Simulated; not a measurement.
# C₂H₄OSi: inputs that go wrong

Aim: try 3 inputs for C₂H₄OSi as typed, read how each ends, and find what has to change.

The runs use an electronic-structure code, Gaussian basis; the settings change from run to run.

## Step 1: The molecule

The geometry comes from an earlier relaxation with PBE0-D4 in a triple-zeta def2 set; it is a stationary point, not always the lowest conformer.

SMILES `C1=C[SiH2]O1`, 8 atoms, charge 0, spin multiplicity 1.

Atoms are counted from 1 here; the program's logs count them from 0.

Bond lengths: C1–C2 1.344 Å, C1–O4 1.379 Å, C1–H5 1.087 Å, C2–Si3 1.829 Å, C2–H6 1.076 Å, Si3–O4 1.715 Å, Si3–H7 1.483 Å, Si3–H8 1.483 Å. Angles: C2–C1–O4 111.2°, C2–C1–H5 132.5°, O4–C1–H5 116.3°, C1–C2–Si3 83.3°, C1–C2–H6 128.7°, Si3–C2–H6 148.0°, C2–Si3–O4 78.6°, C2–Si3–H7 120.2°, C2–Si3–H8 120.3°, O4–Si3–H7 111.9°, O4–Si3–H8 111.9°, H7–Si3–H8 109.6°, C1–O4–Si3 86.8°.

## Step 2: Attempt 1

in.yaml reads:

```yaml
crystal:
  periodic: [false, false, false]
  atoms:
    - {symbol: C, position_ang: [-0.660030, 0.775696, -0.483416]}
    - {symbol: C, position_ang: [0.231507, 0.827970, 0.520582]}
    - {symbol: Si, position_ang: [0.438377, -0.950254, 0.144236]}
    - {symbol: O, position_ang: [-0.745066, -0.496278, -1.010292]}
    - {symbol: H, position_ang: [-1.300842, 1.528724, -0.935940]}
    - {symbol: H, position_ang: [0.517395, 1.671814, 1.124048]}
    - {symbol: H, position_ang: [1.681928, -1.437625, -0.499978]}
    - {symbol: H, position_ang: [-0.071069, -1.977148, 1.084958]}
basis:
  gaussian: {orbitals: ANO-RCC-VTZP}
hamiltonian: {xc: {name: HF}}
correlation: {method: mp2, frozen_orbitals: {C: 9}}
output: {forces: true}
```

Started as:

```
dft run in.yaml --threads 2 --pin off --events-out ev --progress --plain --max-ram 4352MiB
```

The log of the run:

```text
Functional definition: HF
  name "HF"
  cite "Fock, Z. Phys. 61, 126 (1930) doi:10.1007/BF01340294"
  parent pbe
  exchange = exact_x
  correlation = 0
Error: "frozen_orbitals" has no count for Si
```

It took 0.1 s on 2 threads of Arm Neoverse V1, shared host.

Diagnosis: Refused before any calculation. Frozen orbitals are typed for one element alone, and the program wants a count for each. Cure: leave frozen_orbitals out, or give every element a count that its core really has.

## Step 3: Attempt 2

in.yaml reads:

```yaml
crystal:
  periodic: [false, false, false]
  atoms:
    - {symbol: C, position_ang: [-0.660030, 0.775696, -0.483416]}
    - {symbol: C, position_ang: [0.231507, 0.827970, 0.520582]}
    - {symbol: Si, position_ang: [0.438377, -0.950254, 0.144236]}
    - {symbol: O, position_ang: [-1.000842, 1.528724, -0.935940]}
    - {symbol: H, position_ang: [-1.300842, 1.528724, -0.935940]}
    - {symbol: H, position_ang: [0.517395, 1.671814, 1.124048]}
    - {symbol: H, position_ang: [1.681928, -1.437625, -0.499978]}
    - {symbol: H, position_ang: [-0.071069, -1.977148, 1.084958]}
basis:
  gaussian: {orbitals: STO-3G, final_grid: {core_spheres: 8, valence_spheres: 7, degree: 23}}
hamiltonian: {xc: {name: LC-wPBE}}
output: {forces: true}
```

Launched as before.

The log of the run:

```text
Functional definition: LC-wPBE
  name "LC-wPBE"
  cite "Vydrov & Scuseria, J. Chem. Phys. 125, 234109 (2006) doi:10.1063/1.2409292"
  cite "Heyd & Scuseria, J. Chem. Phys. 120, 7274 (2004) doi:10.1063/1.1668634"
  cite "Ernzerhof & Perdew, J. Chem. Phys. 109, 3313 (1998) doi:10.1063/1.476928"
  cite "Perdew, Burke & Ernzerhof, Phys. Rev. Lett. 77, 3865 (1996) doi:10.1103/PhysRevLett.77.3865"
  parent pbe
  parameter omega = 0.4/bohr
  exchange = pbe_x_sr(omega) + exact_x_lr(omega)
  correlation = pbe_c
362 factors; integrals over basis functions are off by at most 3.0e-5 eV
165 factors; integrals over basis functions are off by at most 1.5e-6 eV
mean field evaluation 1: about -11780.2253 eV, gradient 2.3e1 eV
mean field evaluation 2: about -11781.1414 eV, gradient 1.7e1 eV
mean field evaluation 4: about -11781.9192 eV, gradient 1.2e0 eV
mean field evaluation 8: about -11781.8447 eV, gradient 3.5e-2 eV
mean field -11781.84472961 eV, -432.9748077920 hartree, gradient 7.8e-5 eV, S^2 0.000000; 0 other end points of the search recorded, 0 dependent functions left out
the calculation of the forces begins
reference -11781.84472961 eV, -432.9748077921 hartree; 19, 19 occupied and 9, 9 virtual orbitals, 362 factors
Total energy: -11781.84472961 eV, -432.9748077921 hartree
Atom 0 at    -0.660030     0.775696    -0.483416 Å, force    41.389143   -72.042802    46.380537 eV/Å
Atom 1 at     0.231507     0.827970     0.520582 Å, force     0.341169    -2.536601     1.177740 eV/Å
Atom 2 at     0.438377    -0.950254     0.144236 Å, force    -1.779588     2.804222    -1.120242 eV/Å
Atom 3 at    -1.000842     1.528724    -0.935940 Å, force   813.257812    61.106329   -38.818947 eV/Å
Atom 4 at    -1.300842     1.528724    -0.935940 Å, force  -853.119266     9.262064    -7.290685 eV/Å
Atom 5 at     0.517395     1.671814     1.124048 Å, force     0.774973     0.447586     0.181855 eV/Å
Atom 6 at     1.681928    -1.437625    -0.499978 Å, force    -0.787411     0.326124     0.437566 eV/Å
Atom 7 at    -0.071069    -1.977148     1.084958 Å, force    -0.076832     0.633077    -0.947825 eV/Å
Dipole moment:    -0.165211    -0.247084    -0.055406 e Å
```

It took 0.55 s on 2 threads of Arm Neoverse V1, shared host.

What is wrong: The run converged, but a converged run isn't a right one. One atom was put on top of another. The shortest distance is 0.30 Å (O4–H5), against 1.08 Å in the relaxed molecule. Its energy is no property of the relaxed molecule. To mend it, restore the atom's position.

## Step 4: Attempt 3

in.yaml reads:

```yaml
crystal:
  periodic: [false, false, false]
  atoms:
    - {symbol: C, position_ang: [-0.660030, 0.775696, -0.483416]}
    - {symbol: C, position_ang: [0.231507, 0.827970, 0.520582]}
    - {symbol: Si, position_ang: [0.438377, -0.950254, 0.144236]}
    - {symbol: O, position_ang: [-0.745066, -0.496278, -1.010292]}
    - {symbol: H, position_ang: [-1.300842, 1.528724, -0.935940]}
    - {symbol: H, position_ang: [0.517395, 1.671814, 1.124048]}
    - {symbol: H, position_ang: [1.681928, -1.437625, -0.499978]}
    - {symbol: H, position_ang: [-0.071069, -1.977148, 1.084958]}
basis:
  gaussian: {orbitals: pcseg-2, fitting: {mean_field: cc-pVTZ-jkfit}}
total_charge: 1
magnetization: {spin_polarized: true, initial_magnetization: 1}
hamiltonian: {xc: {name: CCSD(T)}}
output: {forces: true}
```

The command is unchanged.

The log of the run:

```text
Error: YAML parse error: error: line 16 column 19: hamiltonian.xc: no functional is named "CCSD(T)"; the names, which are not case-sensitive, are SVWN5, SPW92, PBE, PBE0, PBEsol, revPBE, revPBE0, RPBE, rPW86-PBE, HSE06, wPBEh, LC-wPBE, HISS, HF, BLYP, B3LYP, B3LYP5, BHLYP, CAM-B3LYP, r2SCAN, r2SCANh, r2SCAN0, r2SCAN50, B97, wB97, wB97X, wB97X-V, B97M-V, wB97M-V, B2PLYP, B2GP-PLYP, PBE0-DH, PBE-QIDH
  --> <input>:16:19
   |
14 | total_charge: 1
15 | magnetization: {spin_polarized: true, initial_magnetization: 1}
16 | hamiltonian: {xc: {name: CCSD(T)}}
   |                   ^ hamiltonian.xc: no functional is named "CCSD(T)"; the names, which are not case-sensitive, are SVWN5, SPW92, PBE, PBE0, PBEsol, revPBE, revPBE0, RPBE, rPW86-PBE, HSE06, wPBEh, LC-wPBE, HISS, HF, BLYP, B3LYP, B3LYP5, BHLYP, CAM-B3LYP, r2SCAN, r2SCANh, r2SCAN0, r2SCAN50, B97, wB97, wB97X, wB97X-V, B97M-V, wB97M-V, B2PLYP, B2GP-PLYP, PBE0-DH, PBE-QIDH
17 | output: {forces: true}
   |
```

Wall time 0.05 s (2 threads of Arm Neoverse V1, shared host).

Diagnosis: Refused before any calculation. The method's name isn't one that the program takes here. It also asks for charge 1 and multiplicity 2, another species or state than the molecule above. Fix: set xc to hf, put the coupled-cluster method under correlation, and drop any dispersion key, and set charge and spin to those of the species named.

## Step 5: Summary

```tsv
attempt	level	ended	cause	time
1	MP2/ANO-RCC-VTZP	refused	frozen orbitals are typed for one element alone, and the program wants a count for each	0.1 s
2	LC-wPBE/STO-3G	converged	one atom was put on top of another	0.55 s
3	CCSD(T)/pcseg-2	refused	the method's name isn't one that the program takes here	0.05 s
```

**Reading.** 2 refused, 1 converged. A refusal costs next to no computing time. The dangerous case is the input that converges on a wrong geometry, charge, spin, basis or grid: often only a look at the input shows it.
